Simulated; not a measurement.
# C₂H₄BN: a spread of methods and bases

How do the results and run time of C₂H₄BN respond when the settings are drawn wide?

Computed with an electronic-structure code, Gaussian basis. Level: the settings change from run to run.

1 further run of the same task is left out (it didn't finish).

## 1. The relaxed structure

The geometry comes from an earlier relaxation with PBE0-D4 in a triple-zeta def2 set; it is a stationary point, not always the lowest conformer.

8 atoms, charge 0, spin multiplicity 1.

Atoms are counted from 1 here; the program's logs count them from 0.

Bond lengths: N1–C2 1.173 Å, N1–H5 1.003 Å, C2–B3 1.501 Å, B3–C4 1.447 Å, B3–H6 1.195 Å, C4–H7 1.087 Å, C4–H8 1.087 Å. Angles: C2–N1–H5 143.7°, N1–C2–B3 176.0°, C2–B3–C4 112.4°, C2–B3–H6 117.8°, C4–B3–H6 129.7°, B3–C4–H7 122.8°, B3–C4–H8 123.5°, H7–C4–H8 113.6°.

## 2. r2SCAN/x2c-TZVPPall

Set apart from the defaults: multiplicity 3, D3(BJ) dispersion.

File in.yaml:

```yaml
crystal:
  periodic: [false, false, false]
  atoms:
    - {symbol: N, position_ang: [-1.021905, 1.748706, -0.545711]}
    - {symbol: C, position_ang: [-0.241113, 0.967144, -0.150701]}
    - {symbol: B, position_ang: [0.693741, -0.050216, 0.435280]}
    - {symbol: C, position_ang: [0.219367, -1.404973, 0.253611]}
    - {symbol: H, position_ang: [-1.311857, 2.263007, -1.356388]}
    - {symbol: H, position_ang: [1.699456, 0.345411, 0.946123]}
    - {symbol: H, position_ang: [0.776648, -2.274950, 0.591550]}
    - {symbol: H, position_ang: [-0.722238, -1.651328, -0.229563]}
basis:
  gaussian: {orbitals: x2c-TZVPPall}
magnetization: {spin_polarized: true, initial_magnetization: 2}
hamiltonian: {xc: {name: r2SCAN}, dispersion: d3bj}
output: {forces: true}
```

The run is started by

```
$ dft run in.yaml --threads 2 --pin off --events-out ev --progress --plain --max-ram 4352MiB
```

What it wrote, shortened:

```text
Warning: the engine holds no damping parameters fitted to this dispersion correction and functional, so the run takes those fitted to r2scan beside the three-body term, which d3bj leaves out (hamiltonian.dispersion, under Limitations)
Functional definition: r2SCAN
  name "r2SCAN"
  cite "Furness, Kaplan, Ning, Perdew & Sun, J. Phys. Chem. Lett. 11, 8208 (2020) doi:10.1021/acs.jpclett.0c02405"
  cite "Furness, Kaplan, Ning, Perdew & Sun, J. Phys. Chem. Lett. 11, 9248 (2020) doi:10.1021/acs.jpclett.0c03077"
  parent r2scan
[...]
921 factors; their error is unknown
[...]
mean field -4302.42802563 eV, -158.1113136514 hartree, gradient 7.3e-5 eV, S^2 2.009698; 0 other end points of the search recorded, 0 dependent functions left out
[...]
reference -4302.42804026 eV, -158.1113141892 hartree; 15, 13 occupied and 165, 167 virtual orbitals, 921 factors
Total energy: -4302.46274277 eV, -158.1125894830 hartree
Relativity: scalar
Atom 0 at    -1.021905     1.748706    -0.545711 Å, force    -2.331846     1.697470     0.128229 eV/Å
Atom 1 at    -0.241113     0.967144    -0.150701 Å, force     2.553967    -1.146323     0.713238 eV/Å
Atom 2 at     0.693741    -0.050216     0.435280 Å, force     0.296626     4.142949    -0.153552 eV/Å
Atom 3 at     0.219367    -1.404973     0.253611 Å, force    -0.771711    -4.475006    -0.126974 eV/Å
Atom 4 at    -1.311857     2.263007    -1.356388 Å, force     0.322865    -0.036301    -0.568511 eV/Å
Atom 5 at     1.699456     0.345411     0.946123 Å, force    -0.051209    -0.128788     0.005217 eV/Å
Atom 6 at     0.776648    -2.274950     0.591550 Å, force    -0.084155    -0.029338    -0.030519 eV/Å
Atom 7 at    -0.722238    -1.651328    -0.229563 Å, force     0.065462    -0.024664     0.032872 eV/Å
Dipole moment:    -0.180715     0.077086    -0.309107 e Å
```

Wall time 7.5 s (2 threads of Arm Neoverse V1, shared host); peak memory 0.37 GiB.

Largest force 4.543 eV/Å, dipole 1.76 D, ⟨S²⟩ 2.010.

## 3. BHLYP/cc-pVTZ

Options: charge -1, multiplicity 2, atoms shaken by 0.15 Å, D3(BJ) dispersion, relativity set to none, high accuracy.

File in.yaml:

```yaml
crystal:
  periodic: [false, false, false]
  atoms:
    - {symbol: N, position_ang: [-0.691582, 1.698060, -0.425924]}
    - {symbol: C, position_ang: [-0.383809, 1.025112, -0.216799]}
    - {symbol: B, position_ang: [0.601649, 0.011897, 0.191473]}
    - {symbol: C, position_ang: [0.332835, -1.380866, 0.098998]}
    - {symbol: H, position_ang: [-1.277143, 1.963643, -1.488681]}
    - {symbol: H, position_ang: [1.784163, 0.376079, 0.815286]}
    - {symbol: H, position_ang: [0.891969, -2.256384, 0.472038]}
    - {symbol: H, position_ang: [-0.902191, -1.669501, -0.132304]}
basis:
  gaussian: {orbitals: cc-pVTZ}
total_charge: -1
magnetization: {spin_polarized: true, initial_magnetization: 1}
hamiltonian: {xc: {name: BHLYP}, dispersion: d3bj, pseudopotentials: {relativity: none}}
accuracy: high
output: {forces: true}
```

The command is unchanged.

What it wrote, shortened:

```text
Functional definition: BHLYP
  name "BHLYP"
  cite "Becke, J. Chem. Phys. 98, 1372 (1993) doi:10.1063/1.464304"
  cite "Becke, Phys. Rev. A 38, 3098 (1988) doi:10.1103/PhysRevA.38.3098"
  cite "Lee, Yang & Parr, Phys. Rev. B 37, 785 (1988) doi:10.1103/PhysRevB.37.785"
[...]
3026 factors; integrals over basis functions are off by at most 2.8e-9 eV
[...]
mean field -4277.40029428 eV, -157.1915614888 hartree, gradient 4.6e-8 eV, S^2 0.752356; 0 other end points of the search recorded, 0 dependent functions left out
[...]
reference -4277.40032196 eV, -157.1915625059 hartree; 15, 14 occupied and 161, 162 virtual orbitals, 3026 factors
Total energy: -4277.57767311 eV, -157.1980800406 hartree
Atom 0 at    -0.691582     1.698060    -0.425924 Å, force   -72.951376   155.834109   -47.916672 eV/Å
Atom 1 at    -0.383809     1.025112    -0.216799 Å, force    73.881231  -154.432610    49.809733 eV/Å
Atom 2 at     0.601649     0.011897     0.191473 Å, force     3.097289    -2.382068     2.117886 eV/Å
Atom 3 at     0.332835    -1.380866     0.098998 Å, force    -3.749724    -1.648658     0.033069 eV/Å
Atom 4 at    -1.277143     1.963643    -1.488681 Å, force    -1.604931     1.460300    -2.539115 eV/Å
Atom 5 at     1.784163     0.376079     0.815286 Å, force    -2.064070    -0.101152    -1.428673 eV/Å
Atom 6 at     0.891969    -2.256384     0.472038 Å, force    -0.371992     0.767165    -0.423388 eV/Å
Atom 7 at    -0.902191    -1.669501    -0.132304 Å, force     3.763573     0.502915     0.347159 eV/Å
Dipole moment:    -0.033697     0.037407     0.366398 e Å
```

Wall time 22 s (2 threads of Arm Neoverse V1, shared host); peak memory 0.88 GiB.

Largest force 178.612 eV/Å, ⟨S²⟩ 0.752.

## 4. B2GP-PLYP/6-31++G**

Set apart from the defaults: charge -1, multiplicity 2, finite nuclei, high accuracy, the search for lower states set to full.

File in.yaml:

```yaml
crystal:
  periodic: [false, false, false]
  atoms:
    - {symbol: N, position_ang: [-1.021905, 1.748706, -0.545711]}
    - {symbol: C, position_ang: [-0.241113, 0.967144, -0.150701]}
    - {symbol: B, position_ang: [0.693741, -0.050216, 0.435280]}
    - {symbol: C, position_ang: [0.219367, -1.404973, 0.253611]}
    - {symbol: H, position_ang: [-1.311857, 2.263007, -1.356388]}
    - {symbol: H, position_ang: [1.699456, 0.345411, 0.946123]}
    - {symbol: H, position_ang: [0.776648, -2.274950, 0.591550]}
    - {symbol: H, position_ang: [-0.722238, -1.651328, -0.229563]}
basis:
  gaussian: {orbitals: "6-31++G**", nuclear_model: gaussian}
total_charge: -1
magnetization: {spin_polarized: true, initial_magnetization: 1}
hamiltonian: {xc: {name: B2GP-PLYP}}
accuracy: high
scf: {lower_state_search: full}
output: {forces: true}
```

The command is unchanged.

What it wrote, shortened:

```text
Functional definition: B2GP-PLYP
  name "B2GP-PLYP"
  cite "Karton, Tarnopolsky, Lamère, Schatz & Martin, J. Phys. Chem. A 112, 12868 (2008) doi:10.1021/jp801805p"
  cite "Becke, Phys. Rev. A 38, 3098 (1988) doi:10.1103/PhysRevA.38.3098"
  cite "Lee, Yang & Parr, Phys. Rev. B 37, 785 (1988) doi:10.1103/PhysRevB.37.785"
[...]
2091 factors; integrals over basis functions are off by at most 3.3e-9 eV
[...]
mean field -4291.67531806 eV, -157.7161589366 hartree, gradient 5.3e-8 eV, S^2 0.798539; 9 other end points of the search recorded, 0 dependent functions left out
4 core orbitals not correlated: weight in the atoms' cores, before any rotation towards them, 1.000 or more for the frozen orbitals, at most 0.000 for the correlated occupied ones
reference -4291.67533436 eV, -157.7161595355 hartree; 11, 10 occupied and 85, 86 virtual orbitals, 2091 factors
second order -16.63007239 eV of doubles, -0.00000000 eV of singles
[...]
Total energy: -4297.66216042 eV, -157.9361713352 hartree
Atom 0 at    -1.021905     1.748706    -0.545711 Å, force    -3.234906     2.155119     1.172604 eV/Å
Atom 1 at    -0.241113     0.967144    -0.150701 Å, force     3.071475    -1.945123     0.982453 eV/Å
Atom 2 at     0.693741    -0.050216     0.435280 Å, force    -0.206104     0.690397    -0.339692 eV/Å
Atom 3 at     0.219367    -1.404973     0.253611 Å, force     0.134317    -1.321209     0.129469 eV/Å
Atom 4 at    -1.311857     2.263007    -1.356388 Å, force     0.113294     0.605034    -2.057774 eV/Å
Atom 5 at     1.699456     0.345411     0.946123 Å, force     0.160937    -0.031638     0.092215 eV/Å
Atom 6 at     0.776648    -2.274950     0.591550 Å, force    -0.019602    -0.129826     0.026310 eV/Å
Atom 7 at    -0.722238    -1.651328    -0.229563 Å, force    -0.019410    -0.022755    -0.005584 eV/Å
Dipole moment:    -0.055000     0.149925     0.037686 e Å
```

Wall time 47 s (2 threads of Arm Neoverse V1, shared host); peak memory 0.81 GiB.

Largest force 4.060 eV/Å, ⟨S²⟩ 0.799.

## 5. r2SCANh/def2-mTZVP

This run has charge +1, multiplicity 2, a grid of angular degree 23, a point charge of 0.50 e beside it, D3(BJ) with three-body dispersion, relativity set to none.

Edit in.yaml of step 4 so:

```diff
@@ -12,8 +12,6 @@
 basis:
-  gaussian: {orbitals: "6-31++G**", nuclear_model: gaussian}
-total_charge: -1
+  gaussian: {orbitals: def2-mTZVP, final_grid: {core_spheres: 8, valence_spheres: 7, degree: 23}, point_charges: [{charge: 0.50, position_ang: [4.274, -0.097, 0.238]}]}
+total_charge: 1
 magnetization: {spin_polarized: true, initial_magnetization: 1}
-hamiltonian: {xc: {name: B2GP-PLYP}}
-accuracy: high
-scf: {lower_state_search: full}
+hamiltonian: {xc: {name: r2SCANh}, dispersion: d3bjatm, pseudopotentials: {relativity: none}}
 output: {forces: true}
```

The command is unchanged.

What it wrote, shortened:

```text
Functional definition: r2SCANh
  name "r2SCANh"
  cite "Bursch, Neugebauer, Ehlert & Grimme, J. Chem. Phys. 156, 134105 (2022) doi:10.1063/5.0086040"
  cite "Furness, Kaplan, Ning, Perdew & Sun, J. Phys. Chem. Lett. 11, 8208 (2020) doi:10.1021/acs.jpclett.0c02405"
  cite "Furness, Kaplan, Ning, Perdew & Sun, J. Phys. Chem. Lett. 11, 9248 (2020) doi:10.1021/acs.jpclett.0c03077"
  parent r2scan
[...]
826 factors; integrals over basis functions are off by at most 1.1e-3 eV
[...]
mean field -4291.89453682 eV, -157.7242150775 hartree, gradient 6.8e-5 eV, S^2 0.756347; 0 other end points of the search recorded, 0 dependent functions left out
[...]
reference -4291.89454887 eV, -157.7242155205 hartree; 14, 13 occupied and 74, 75 virtual orbitals, 826 factors
Total energy: -4291.93052834 eV, -157.7255377416 hartree
Atom 0 at    -1.021905     1.748706    -0.545711 Å, force     2.540417    -2.269482     0.451946 eV/Å
Atom 1 at    -0.241113     0.967144    -0.150701 Å, force    -2.625810     3.083152    -0.877809 eV/Å
Atom 2 at     0.693741    -0.050216     0.435280 Å, force     1.372529     1.231701     0.806381 eV/Å
Atom 3 at     0.219367    -1.404973     0.253611 Å, force    -0.537606    -2.530303    -0.158532 eV/Å
Atom 4 at    -1.311857     2.263007    -1.356388 Å, force    -0.757012     0.670460    -0.150395 eV/Å
Atom 5 at     1.699456     0.345411     0.946123 Å, force    -0.226923    -0.114180    -0.129349 eV/Å
Atom 6 at     0.776648    -2.274950     0.591550 Å, force    -0.064273     0.006807    -0.001515 eV/Å
Atom 7 at    -0.722238    -1.651328    -0.229563 Å, force     0.037226    -0.076919     0.041200 eV/Å
Dipole moment:    -0.349301     0.142969    -0.377280 e Å
```

Wall time 2.8 s (2 threads of Arm Neoverse V1, shared host); peak memory 0.37 GiB.

Largest force 4.144 eV/Å, ⟨S²⟩ 0.756.

(Part 1 of 2 ends here.)
